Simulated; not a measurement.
Runs of the program on AlAg. Symmetry: P-6m2, No. 187, hexagonal system. Conventional cell: a = 2.926 Å, b = 2.926 Å, c = 4.428 Å, α = 90.00°, β = 90.00°, γ = 120.00°. Around Ag (site symmetry -6m2) lie 6 Al at 2.78 Å and 6 Ag at 2.93 Å. Al (site symmetry -6m2) is surrounded by 6 Ag at 2.78 Å and 6 Al at 2.93 Å. The cell comes from a database or a generator and needn't be the stable form of this composition.

```tsv
level	k mesh	cutoff (eV)	mesh quality	V0 of scaled cells (Å³/atom)	B0 (GPa)
PBEsol	10 × 10 × 6	420	not flagged	16.17	108
r2SCAN	10 × 10 × 6	500	not flagged	16.41	(b)
LDA	10 × 10 × 6	420	not flagged	15.68	(a)
PBE0	6 × 6 × 4	420	coarse	16.60	102
```

Alike in all rows: task equation of state; potentials or basis built-in PAW; no spin polarisation; cell as given; smearing fermi-dirac 0.05 eV.

Problem. Estimate the missing entries.

Solution. (a) 118; (b) 105.

Caveats: some runs use coarse meshes; the cell was scaled at fixed shape and fractional positions, which overstates the stiffness of a crystal with free parameters, most of all of layers and chains; the PAW data sets were made with another functional, which shifts forces and pressure a little (some runs).

Runs at the PBE level aren't shown here.

Wall time of the runs with 2 atoms in the input: PBEsol equation of state, 14 s on one thread; LDA equation of state, 14 s on one thread; r2SCAN equation of state, 32 s on one thread; PBE0 equation of state, 2.9 min on 2 threads. They ran on Intel Xeon at 2.3 GHz or Intel Xeon at 2.7 GHz. Each time covers all that its run computed. The hosts were shared with other jobs. The program was a development build.
